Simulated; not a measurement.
# Cs3ScCl6: a trial structure relaxed, part 2 of 3

Aim: relax Cs3ScCl6 from this start, structure reported for this formula (Fm-3m, No. 225), and see where it ends.

DFT r2SCAN, scalar-relativistic, plane waves, PAW. Earlier steps stand in the parts before.

## (3) Rough relaxation on the coarse mesh

File input.yaml:

```yaml
crystal:
  lattice:
    - [0.0, 5.5634, 5.5634]
    - [5.5634, 0.0, 5.5634]
    - [5.5634, 5.5634, 0.0]
  atoms:
    - { symbol: Cs, position: [0.25, 0.25, 0.25] }
    - { symbol: Cs, position: [0.75, 0.75, 0.75] }
    - { symbol: Cs, position: [0.5, 0.5, 0.5] }
    - { symbol: Sc, position: [0.0, 0.0, 0.0] }
    - { symbol: Cl, position: [0.238, 0.762, 0.762] }
    - { symbol: Cl, position: [0.762, 0.238, 0.762] }
    - { symbol: Cl, position: [0.762, 0.238, 0.238] }
    - { symbol: Cl, position: [0.238, 0.762, 0.238] }
    - { symbol: Cl, position: [0.762, 0.762, 0.238] }
    - { symbol: Cl, position: [0.238, 0.238, 0.762] }
basis:
  ecutwfc: 500
kpoints:
  mp_grid: { grid: [4, 4, 4] }
hamiltonian:
  xc: r2scan
scf:
  occupations: { method: gaussian, width: 0.1 }
  lower_state_search: "off"
output:
  forces: true
  stress: true
  eigenvalues: true
relax:
  adjacent_minimum: "off"
  f_tol: 0.04
  max_steps: 70
  cell: { stress_tol: 0.4 }
```

Started as:

```sh
$ dft run input.yaml --threads 1 --pin off --max-ram 2560MiB --backend cpu --events-out ev --progress --plain --runs-dir out
```

Output:

```text
Warning: RAYON_NUM_THREADS=1 ignored (pool sized by the plan → 1); use --threads N
Engine: dft, x86_64-unknown-linux-gnu
Pseudopotentials: kind: paw
Pseudopotential: Cs, paw, valence charge 9, recommended cutoff 500 eV (meta_gga), Cs.paw
Pseudopotential: Sc, paw, valence charge 11, recommended cutoff 500 eV (meta_gga), Sc.paw
Pseudopotential: Cl, paw, valence charge 7, recommended cutoff 500 eV (meta_gga), Cl.paw
Functional definition: r2SCAN
  parameter k0 = 0.174
  parameter k1 = 0.065
  parameter a1 = 4.9479
  exchange = r2scan_x(k0 = k0, k1 = k1, a1 = a1)
  correlation = r2scan_c
Crystal: 10 atoms, lattice volume = 344.390 Å³
Basis set: ecut = 500 eV, 8801 PW (Γ), exchange–correlation on 240×240×240 points (64 copies of the dense FFT grid, shifted against one another)
Bands: 50, of which v1, the nominal top of the filled ones, is band 40 counted from 1 (39 counted from 0)
Symmetry: 48 space group operations
Space group: Fm-3m (ITA 225), of the structure as read, at distance tolerance 7.0e-5 Å
k-points: 8 of 64
Non-local potential: Cs, projectors of the file, l = 0: 3, l = 1: 2, l = 2: 2, l = 3: 2
Non-local potential: Sc, projectors of the file, l = 0: 3, l = 1: 2, l = 2: 3, l = 3: 1
Non-local potential: Cl, projectors of the file, l = 0: 2, l = 1: 2, l = 2: 2
PAW form: soft (Blöchl's): semilocal exchange-correlation on the pseudo side does not see the compensation charge
PAW frozen core: Cs, regenerated for the run's functional (the file was generated under x = pbe(κ = 0.804, μ = 0.2195149727645171), c = pbe(β = 0.06672455060314922))
PAW frozen core: Sc, regenerated for the run's functional (the file was generated under x = pbe(κ = 0.804, μ = 0.2195149727645171), c = pbe(β = 0.06672455060314922))
PAW frozen core: Cl, regenerated for the run's functional (the file was generated under x = pbe(κ = 0.804, μ = 0.2195149727645171), c = pbe(β = 0.06672455060314922))
PAW one-centre angular grid: Cs, 302 points (default); XC on 160 Gauss nodes
PAW one-centre angular grid: Sc, 590 points (default); XC on 160 Gauss nodes
PAW one-centre angular grid: Cl, 302 points (default); XC on 160 Gauss nodes
Initial density: superposition of atomic densities (neutral atoms: chi_scale 0, normalization atom), corrected by the library's trained network
Initial wavefunctions: pseudopotential atomic-orbital guess
Functional: x = r2scan, c = r2scan; τ floored in thin density (d = 2e-4 eV/Å³)
SCF iter   1: F=-25721.623567 eV  HF=-25721.629297 eV  |F-HF|=5.73e-3  |Δ(HF+E_count)|=         —  Δρ=5.24e-3  dr2=1.27e-1  dr2_τ=2.12e-2  ethr=1.77e-3  ⟨swp⟩=9.9  Hψ=1938  notcnv=0  defer=1
preconditioner: auto → Resta (q_TF=auto, 2.139 Å⁻¹)  ε∞=3.3  [insulator: Δε(μ)=4.216 eV  Ē_g=10.721 eV  σ=0.100 eV  W_gap=1.00  n_scr=58 (ndim 8)  ℏωp=16.3 eV  f_vac=0.048  D(μ)=0.00/eV (n_scr^D=0)  ε∞_Penn≈3.3]
SCF iter   2: F=-25721.692463 eV  HF=-25721.695394 eV  |F-HF|=2.93e-3  |Δ(HF+E_count)|=   6.61e-2  Δρ=2.11e-3  dr2=1.04e-2  dr2_τ=1.49e-3  ethr=1.59e-4  ⟨swp⟩=3.0  Hψ=878  notcnv=0  defer=40
SCF iter   3: F=-25721.694222 eV  HF=-25721.694459 eV  |F-HF|=2.37e-4  |Δ(HF+E_count)|=   9.35e-4  Δρ=8.27e-4  dr2=1.59e-3  dr2_τ=1.55e-4  ethr=1.31e-5  ⟨swp⟩=3.0  Hψ=752  notcnv=0  defer=40
SCF iter   4: F=-25721.694485 eV  HF=-25721.694472 eV  |F-HF|=1.33e-5  |Δ(HF+E_count)|=   1.28e-5  Δρ=1.55e-4  dr2=6.98e-5  dr2_τ=1.28e-5  ethr=1.98e-6  ⟨swp⟩=2.0  Hψ=536  notcnv=0  defer=40
SCF iter   5: F=-25721.694763 eV  HF=-25721.694761 eV  |F-HF|=2.30e-6  |Δ(HF+E_count)|=   2.89e-4  Δρ=3.08e-5  dr2=3.97e-6  dr2_τ=2.66e-7  ethr=8.73e-8  ⟨swp⟩=2.0  Hψ=626  notcnv=0  defer=40
SCF iter   6: F=-25721.694764 eV  HF=-25721.694764 eV  |F-HF|=1.33e-7  |Δ(HF+E_count)|=   3.08e-6  Δρ=6.93e-6  dr2=2.02e-7  dr2_τ=1.89e-8  ethr=4.97e-9  ⟨swp⟩=2.0  Hψ=648  notcnv=0  defer=40
SCF iter   7: F=-25721.694764 eV  HF=-25721.694764 eV  |F-HF|=7.30e-9  |Δ(HF+E_count)|=   1.75e-7  Δρ=1.40e-6  dr2=7.40e-9  dr2_τ=5.18e-10  ethr=1.25e-10  ⟨swp⟩=13.9  Hψ=2029  notcnv=0
SCF 1 converged in 7 iterations: F = -25721.694764 eV  dr2 = 7.40e-9
relax step   1: F+E_penalty+E_count = -25721.69476410 eV  Δ(F+E_penalty+E_count) = +0.000e0 eV  max|allowed force component| = 2.220e0 eV/Å  Δτ_max = 0.0000 Å  P = +0.508 GPa  Ω = 344.390 Å³  (7 SCF iters, dr2 threshold 1.00e-7 eV, accepted)
Crystal: 10 atoms, lattice volume = 353.341 Å³
Basis set: ecut = 500 eV, 8873 PW (Γ), exchange–correlation on 240×240×240 points (64 copies of the dense FFT grid, shifted against one another)
Initial density: handed on by an earlier stage of this run
Initial wavefunctions: those handed on with the density
iter 1 solved again at ethr=3.49e-4 eV; its pass at ethr=3.10e-3 eV (dr2=2.80e-1 eV) is discarded
SCF iter   1: F=-25722.888906 eV  HF=-25722.374632 eV  |F-HF|=5.14e-1  |Δ(HF+E_count)|=         —  Δρ=7.13e-3  dr2=2.97e-1  dr2_τ=2.67e0  ethr=3.49e-4  ⟨swp⟩=1.0  Hψ=2078  notcnv=0
preconditioner: auto → Resta (q_TF=auto, 2.130 Å⁻¹)  ε∞=3.2  [insulator: Δε(μ)=4.272 eV  Ē_g=10.786 eV  σ=0.100 eV  W_gap=1.00  n_scr=58 (ndim 8)  ℏωp=16.0 eV  f_vac=0.079  D(μ)=0.00/eV (n_scr^D=0)  ε∞_Penn≈3.2]
SCF iter   2: F=-25723.122823 eV  HF=-25723.149911 eV  |F-HF|=2.71e-2  |Δ(HF+E_count)|=   7.75e-1  Δρ=3.24e-3  dr2=4.42e-2  dr2_τ=4.21e-3  ethr=3.49e-4  ⟨swp⟩=3.4  Hψ=895  notcnv=0
SCF iter   3: F=-25723.140311 eV  HF=-25723.142823 eV  |F-HF|=2.51e-3  |Δ(HF+E_count)|=   7.09e-3  Δρ=1.55e-3  dr2=7.29e-3  dr2_τ=3.83e-4  ethr=5.52e-5  ⟨swp⟩=2.0  Hψ=644  notcnv=0
SCF iter   4: F=-25723.141487 eV  HF=-25723.142031 eV  |F-HF|=5.44e-4  |Δ(HF+E_count)|=   7.92e-4  Δρ=3.49e-4  dr2=8.78e-4  dr2_τ=2.57e-5  ethr=9.11e-6  ⟨swp⟩=2.0  Hψ=677  notcnv=0
SCF iter   5: F=-25723.142121 eV  HF=-25723.142150 eV  |F-HF|=2.90e-5  |Δ(HF+E_count)|=   1.18e-4  Δρ=1.00e-4  dr2=6.71e-5  dr2_τ=7.57e-6  ethr=1.10e-6  ⟨swp⟩=2.0  Hψ=557  notcnv=0  defer=1
SCF iter   6: F=-25723.142142 eV  HF=-25723.142142 eV  |F-HF|=1.42e-7  |Δ(HF+E_count)|=   7.62e-6  Δρ=2.79e-5  dr2=5.57e-6  dr2_τ=1.41e-7  ethr=8.38e-8  ⟨swp⟩=2.9  Hψ=732  notcnv=0  defer=1
SCF iter   7: F=-25723.142143 eV  HF=-25723.142143 eV  |F-HF|=2.57e-8  |Δ(HF+E_count)|=   1.13e-6  Δρ=6.25e-6  dr2=2.07e-7  dr2_τ=1.21e-8  ethr=1.25e-9  ⟨swp⟩=12.6  Hψ=2044  notcnv=0
SCF 2 converged in 7 iterations: F = -25723.142143 eV  dr2 = 2.07e-7
relax step   2: F+E_penalty+E_count = -25723.14214330 eV  Δ(F+E_penalty+E_count) = -1.447e0 eV  max|allowed force component| = 7.092e-2 eV/Å  Δτ_max = 0.1998 Å  P = +1.084 GPa  Ω = 353.341 Å³  energy of the carried Pulay correction = -6.257e-4 eV  (7 SCF iters, dr2 threshold 1.00e-6 eV, accepted)
Crystal: 10 atoms, lattice volume = 361.760 Å³
Basis set: ecut = 500 eV, 9257 PW (Γ), exchange–correlation on 240×240×240 points (64 copies of the dense FFT grid, shifted against one another)
iter 1 solved again at ethr=4.64e-6 eV; its pass at ethr=3.10e-3 eV (dr2=3.71e-3 eV) is discarded
SCF iter   1: F=-25723.185936 eV  HF=-25723.147812 eV  |F-HF|=3.81e-2  |Δ(HF+E_count)|=         —  Δρ=7.91e-4  dr2=3.73e-3  dr2_τ=2.19e-2  ethr=4.64e-6  ⟨swp⟩=2.0  Hψ=1990  notcnv=0
preconditioner: auto → Resta (q_TF=auto, 2.122 Å⁻¹)  ε∞=3.1  [insulator: Δε(μ)=4.687 eV  Ē_g=11.020 eV  σ=0.100 eV  W_gap=1.00  n_scr=58 (ndim 8)  ℏωp=15.9 eV  f_vac=0.092  D(μ)=0.00/eV (n_scr^D=0)  ε∞_Penn≈3.1]
SCF iter   2: F=-25723.189150 eV  HF=-25723.189616 eV  |F-HF|=4.66e-4  |Δ(HF+E_count)|=   4.18e-2  Δρ=3.45e-4  dr2=8.22e-4  dr2_τ=3.83e-5  ethr=4.64e-6  ⟨swp⟩=2.0  Hψ=811  notcnv=0
SCF iter   3: F=-25723.189625 eV  HF=-25723.189703 eV  |F-HF|=7.88e-5  |Δ(HF+E_count)|=   8.71e-5  Δρ=1.73e-4  dr2=1.98e-4  dr2_τ=3.97e-6  ethr=1.03e-6  ⟨swp⟩=2.4  Hψ=683  notcnv=0
SCF iter   4: F=-25723.189670 eV  HF=-25723.189665 eV  |F-HF|=5.80e-6  |Δ(HF+E_count)|=   3.87e-5  Δρ=4.08e-5  dr2=6.11e-6  dr2_τ=5.06e-7  ethr=2.47e-7  ⟨swp⟩=2.0  Hψ=608  notcnv=0
SCF iter   5: F=-25723.189671 eV  HF=-25723.189671 eV  |F-HF|=2.53e-7  |Δ(HF+E_count)|=   6.36e-6  Δρ=1.35e-5  dr2=6.68e-7  dr2_τ=9.27e-8  ethr=1.25e-9  ⟨swp⟩=9.6  Hψ=2006  notcnv=0
SCF 3 converged in 5 iterations: F = -25723.189671 eV  dr2 = 6.68e-7
relax step   3: F+E_penalty+E_count = -25723.18967124 eV  Δ(F+E_penalty+E_count) = -4.753e-2 eV  max|allowed force component| = 2.009e-2 eV/Å  Δτ_max = 0.0137 Å  P = +0.617 GPa  Ω = 361.760 Å³  energy of the carried Pulay correction = -1.200e-3 eV  (5 SCF iters, dr2 threshold 1.00e-6 eV, accepted)
Crystal: 10 atoms, lattice volume = 372.642 Å³
Basis set: ecut = 500 eV, 9409 PW (Γ), exchange–correlation on 240×240×240 points (64 copies of the dense FFT grid, shifted against one another)
iter 1 solved again at ethr=8.13e-6 eV; its pass at ethr=3.10e-3 eV (dr2=6.50e-3 eV) is discarded
SCF iter   1: F=-25723.206495 eV  HF=-25723.146561 eV  |F-HF|=5.99e-2  |Δ(HF+E_count)|=         —  Δρ=9.73e-4  dr2=6.52e-3  dr2_τ=2.68e-2  ethr=8.13e-6  ⟨swp⟩=2.1  Hψ=2018  notcnv=0
preconditioner: auto → Resta (q_TF=auto, 2.111 Å⁻¹)  ε∞=3.0  [insulator: Δε(μ)=4.668 eV  Ē_g=10.953 eV  σ=0.100 eV  W_gap=1.00  n_scr=58 (ndim 8)  ℏωp=15.6 eV  f_vac=0.106  D(μ)=0.00/eV (n_scr^D=0)  ε∞_Penn≈3.0]
SCF iter   2: F=-25723.211770 eV  HF=-25723.212535 eV  |F-HF|=7.65e-4  |Δ(HF+E_count)|=   6.60e-2  Δρ=4.17e-4  dr2=1.34e-3  dr2_τ=7.12e-5  ethr=8.13e-6  ⟨swp⟩=2.0  Hψ=800  notcnv=0
SCF iter   3: F=-25723.212121 eV  HF=-25723.212277 eV  |F-HF|=1.56e-4  |Δ(HF+E_count)|=   2.58e-4  Δρ=2.21e-4  dr2=3.71e-4  dr2_τ=5.60e-6  ethr=1.68e-6  ⟨swp⟩=2.0  Hψ=714  notcnv=0
SCF iter   4: F=-25723.212456 eV  HF=-25723.212445 eV  |F-HF|=1.03e-5  |Δ(HF+E_count)|=   1.69e-4  Δρ=4.89e-5  dr2=9.12e-6  dr2_τ=7.06e-7  ethr=4.63e-7  ⟨swp⟩=2.0  Hψ=610  notcnv=0
SCF iter   5: F=-25723.212457 eV  HF=-25723.212456 eV  |F-HF|=4.62e-7  |Δ(HF+E_count)|=   1.09e-5  Δρ=1.53e-5  dr2=9.19e-7  dr2_τ=1.19e-7  ethr=1.19e-9  ⟨swp⟩=7.8  Hψ=2255  notcnv=0
SCF 4 converged in 5 iterations: F = -25723.212457 eV  dr2 = 9.19e-7
relax step   4: F+E_penalty+E_count = -25723.21245688 eV  Δ(F+E_penalty+E_count) = -2.279e-2 eV  max|allowed force component| = 1.680e-2 eV/Å  Δτ_max = 0.0133 Å  P = +0.050 GPa  Ω = 372.642 Å³  energy of the carried Pulay correction = -1.922e-3 eV  (5 SCF iters, dr2 threshold 9.50e-7 eV, accepted)
Initial wavefunctions: pseudopotential atomic-orbital guess (no wavefunctions were taken with the density)
iter 1 solved again at ethr=6.37e-8 eV; its pass at ethr=3.10e-3 eV (dr2=5.10e-5 eV) is discarded
SCF iter   1: F=-25723.214762 eV  HF=-25723.214627 eV  |F-HF|=1.35e-4  |Δ(HF+E_count)|=         —  Δρ=8.28e-5  dr2=3.09e-6  dr2_τ=1.49e-5  ethr=6.37e-8  ⟨swp⟩=3.5  Hψ=3068  notcnv=0
preconditioner: auto → Resta (q_TF=auto, 2.111 Å⁻¹)  ε∞=3.0  [insulator: Δε(μ)=4.617 eV  Ē_g=10.969 eV  σ=0.100 eV  W_gap=1.00  n_scr=58 (ndim 8)  ℏωp=15.6 eV  f_vac=0.103  D(μ)=0.00/eV (n_scr^D=0)  ε∞_Penn≈3.0]
SCF iter   2: F=-25723.214396 eV  HF=-25723.214389 eV  |F-HF|=6.28e-6  |Δ(HF+E_count)|=   2.37e-4  Δρ=4.26e-5  dr2=7.99e-7  dr2_τ=1.47e-6  ethr=3.86e-9  ⟨swp⟩=2.0  Hψ=720  notcnv=0
SCF iter   3: F=-25723.214396 eV  HF=-25723.214396 eV  |F-HF|=6.42e-8  |Δ(HF+E_count)|=   6.44e-6  Δρ=5.17e-6  dr2=6.26e-8  dr2_τ=1.58e-8  ethr=9.98e-10  ⟨swp⟩=2.0  Hψ=712  notcnv=0
SCF iter   4: F=-25723.214396 eV  HF=-25723.214396 eV  |F-HF|=6.93e-9  |Δ(HF+E_count)|=   8.28e-8  Δρ=1.12e-6  dr2=7.58e-9  dr2_τ=8.04e-10  ethr=7.82e-11  ⟨swp⟩=2.0  Hψ=712  notcnv=0
SCF iter   5: F=-25723.214396 eV  HF=-25723.214396 eV  |F-HF|=5.28e-10  |Δ(HF+E_count)|=   8.06e-9  Δρ=3.67e-7  dr2=9.86e-10  dr2_τ=7.54e-11  ethr=8.00e-12  ⟨swp⟩=9.8  Hψ=1808  notcnv=0
SCF 5 converged in 5 iterations: F = -25723.214396 eV  dr2 = 9.86e-10
relax step   5: F+E_penalty+E_count = -25723.21439599 eV  Δ(F+E_penalty+E_count) = -1.939e-3 eV  max|allowed force component| = 1.709e-2 eV/Å  Δτ_max = 0.0000 Å  P = +0.050 GPa  Ω = 372.642 Å³  stress off target by 5.00e-2 GPa  SCF on the basis re-selected at this cell (its energy is not comparable with the rows above)  (5 SCF iters)
basis re-selected at this cell: Δ(F+E_penalty+E_count) = -1.939e-3 eV, ΔP = +0.000 GPa vs the last step (what re-selecting the basis moved, of the pressure what is left beyond the Pulay correction that the steps carried, after the strain that the cell walked since its last selection, with what the two solves' SCF thresholds leave and, on support functions, any second-order correction that the steps lacked; it is no measure of the basis error at this ecutwfc). This SCF's stress stands 5.00e-2 GPa from its target on what of the cell is left free (relax.cell.stress_tol is 4.00e-1 GPa) and its largest allowed force component is 1.71e-2 eV/Å (relax.f_tol is 4.00e-2 eV/Å): within both
SCF converged after 5 iterations
Free energy (F): -25723.214396 eV
Harris-Foulkes:  -25723.214396 eV  (|F-HF|=5.28e-10)
Internal energy: -25723.214396 eV  (E = F + TS)
E sigma→0 (E₀):  -25723.214396 eV
Fermi energy:    3.286223 eV
--- Per-component energies (eV) ---
  E_band       = -610.735559
  E_kinetic    = 1655.528012
  E_local      = -4130.944929  (includes V_loc(G=0)·N_el)
  E_nonlocal   = 334.643691
  E_hartree    = 1488.620143
  E_xc         = -1217.336305
  E_vxc        = -1370.884079  (∫ρ·V_xc dr)
  E_paw        = -20241.306832  (= ΣΔE_a)
  E_vpaw       = -149.714617  (= ΣTr[D̂ρ^β])
  E_aug_tail   = 0.000220  (compensation charges beyond the density's cutoff)
  E_vtau       = 73.394787  (kinetic-family band-sum trace: ∫τ·v_τ [+ j·A + Jᵃ·Aᵃ] dr)
  E_ewald      = -3611.511101
  E_core_change = -0.907295  (= ΣΔE_core)
  E_smearing   = -0.000000  (= −TS)
  E_closure    = -0.000000  (closes the sum)
  Σ components = -25723.214396   (vs F -25723.214396, Δ=0.00e0)
--- Forces (eV/Å), atoms counted from 1 ---
  atom   1  Cs     0.00000000     0.00000000     0.00000000
  atom   2  Cs    -0.00000000    -0.00000000    -0.00000000
  atom   3  Cs     0.00000000    -0.00000000     0.00000000
  atom   4  Sc     0.00000000     0.00000000    -0.00000000
  atom   5  Cl     0.01708921     0.00000000     0.00000000
  atom   6  Cl     0.00000000     0.01708921     0.00000000
  atom   7  Cl    -0.01708921    -0.00000000    -0.00000000
  atom   8  Cl    -0.00000000    -0.01708921    -0.00000000
  atom   9  Cl     0.00000000     0.00000000     0.01708921
  atom  10  Cl    -0.00000000    -0.00000000    -0.01708921
  max |Σ_I F_I| component: 1.60e-17 eV/Å
--- Stress (GPa, compression-positive) ---
        0.049972      -0.000000      -0.000000
        0.000000       0.049972      -0.000000
       -0.000000      -0.000000       0.049972
  P = ⅓ Tr σ = 0.0500 GPa (0.500 kbar)
--- Band table (eV; the first three rows and the last of 8) ---
  k-point 0: bands = ["-48.9056", "-26.5169", "-26.5169", "-26.5169", "-19.0827", "-19.0784", "-18.1990", "-12.4709", "-12.1265", "-12.1265", "-12.1265", "-12.0870", "-12.0870", "-5.5535", "-5.5535", "-5.5535", "-5.5189", "-5.5189", "-5.5189", "-4.8334", "-4.8334", "-4.8334", "-1.4882", "-0.6762", "-0.6762", "-0.5617", "-0.5617", "-0.5617", "-0.3357", "-0.3357", "-0.3357", "0.4478", "0.4478", "0.4478", "0.7132", "0.7132", "0.7132", "0.9779", "0.9779", "0.9779", "5.6281", "5.6281", "5.6281", "6.6091", "7.0804", "7.0804", "7.7670", "7.7670", "8.4401", "8.4401"]
  k-point 1: bands = ["-48.9056", "-26.5169", "-26.5169", "-26.5169", "-19.0819", "-19.0789", "-18.1990", "-12.4853", "-12.1217", "-12.1217", "-12.1137", "-12.0925", "-12.0925", "-5.5435", "-5.5435", "-5.5316", "-5.5175", "-5.5175", "-5.5008", "-4.8680", "-4.8347", "-4.8347", "-1.3071", "-0.6365", "-0.6365", "-0.5871", "-0.5300", "-0.5300", "-0.4642", "-0.3278", "-0.3278", "0.3761", "0.3761", "0.4820", "0.5184", "0.6380", "0.6380", "0.9237", "0.9237", "0.9362", "5.6803", "5.7007", "5.7007", "7.0514", "7.2138", "7.2138", "8.0480", "8.0480", "8.3403", "8.5067"]
  k-point 2: bands = ["-48.9056", "-26.5169", "-26.5169", "-26.5169", "-19.0803", "-19.0803", "-18.1990", "-12.4987", "-12.1136", "-12.1136", "-12.1019", "-12.1014", "-12.1014", "-5.5309", "-5.5309", "-5.5187", "-5.5187", "-5.4981", "-5.4955", "-4.8991", "-4.8360", "-4.8360", "-1.0283", "-0.7095", "-0.5950", "-0.5950", "-0.5731", "-0.4912", "-0.4912", "-0.3169", "-0.3169", "0.2904", "0.2904", "0.3088", "0.5238", "0.5714", "0.5714", "0.8659", "0.8659", "0.8870", "5.7332", "5.7710", "5.7710", "7.3534", "7.3534", "7.8990", "7.9501", "8.5386", "8.5522", "8.5522"]
  k-point 7: bands = ["-48.9056", "-26.5169", "-26.5169", "-26.5169", "-19.0802", "-19.0802", "-18.1991", "-12.4853", "-12.1295", "-12.1295", "-12.1035", "-12.1031", "-12.0858", "-5.5213", "-5.5193", "-5.5145", "-5.5145", "-5.4925", "-5.4898", "-4.8554", "-4.8353", "-4.8353", "-1.3304", "-0.7335", "-0.6219", "-0.5898", "-0.5898", "-0.4349", "-0.4021", "-0.3851", "-0.3851", "0.3684", "0.3684", "0.4120", "0.5076", "0.6251", "0.6251", "0.7124", "0.8735", "0.8735", "5.7345", "5.7345", "5.8523", "6.9903", "7.2560", "8.2919", "8.2919", "8.7417", "8.7508", "8.7959"]
--- Relaxed structure (4 steps of the walk, 4 accepted, 1 SCFs on fresh bases) ---
  F+E_penalty+E_count = -25723.21439599 eV   max|allowed force component| = 1.709e-2 eV/Å   (the final SCF, on the basis selected at the relaxed cell)
  cell:  # Å, volume = 372.6420 Å³
    - [1.1974124277304636e-33, 5.711549478808191, 5.711549478808191]
    - [5.711549478808191, 3.821529024671699e-35, 5.711549478808191]
    - [5.711549478808191, 5.711549478808191, 6.369215041119487e-35]
  atoms:
    - { symbol: Cs, position: [0.25, 0.25, 0.25] }
    - { symbol: Cs, position: [0.7499999999999999, 0.7499999999999999, 0.7499999999999999] }
    - { symbol: Cs, position: [0.5, 0.5, 0.5] }
    - { symbol: Sc, position: [-1.403144775118789e-19, -1.7617262176490892e-18, 1.2004683076015964e-18] }
    - { symbol: Cl, position: [0.21761424247472783, 0.7823857575252722, 0.7823857575252722] }
    - { symbol: Cl, position: [0.7823857575252722, 0.21761424247472783, 0.7823857575252722] }
    - { symbol: Cl, position: [0.7823857575252721, 0.21761424247472794, 0.21761424247472794] }
    - { symbol: Cl, position: [0.21761424247472794, 0.7823857575252721, 0.21761424247472794] }
    - { symbol: Cl, position: [0.7823857575252722, 0.7823857575252722, 0.21761424247472783] }
    - { symbol: Cl, position: [0.2176142424747279, 0.2176142424747279, 0.7823857575252721] }
```

Wall time 90 s (1 thread of Intel Xeon Platinum 8375C at 2.90GHz (Ice Lake), shared host); peak memory 1.6 GiB.

Relaxation path:

```csv
step,E - E(step 1) (eV/cell),largest force component (eV/Å),pressure (GPa),volume (Å³)
1,0.0000,2.2204,0.51,344.39
2,-1.4474,0.0709,1.08,353.34
3,-1.4949,0.0201,0.62,361.76
4,-1.5177,0.0168,0.05,372.64
5,-1.5196,0.0171,0.05,372.64
```

Step 1 is the start. Step 5 repeats the geometry before it on a plane-wave basis chosen anew for that cell, so its energy need not be comparable with the rows above.

Lengths and angles in the start's conventional setting:

|  | before | after | change |
| --- | --- | --- | --- |
| a (Å) | 11.127 | 11.423 | +2.7 % |
| b (Å) | 11.127 | 11.423 | +2.7 % |
| c (Å) | 11.127 | 11.423 | +2.7 % |
| volume (Å³/atom) | 34.44 | 37.26 | +8.2 % |
| shortest distance (Å) | 2.648 | 2.486 | -6.1 % |
| space group (0.01 Å) | Fm-3m | Fm-3m | same |

Forces and stress were held to the start's 48 operations: a distortion of lower symmetry was not tested.

(Continued in part 3 of 3.)
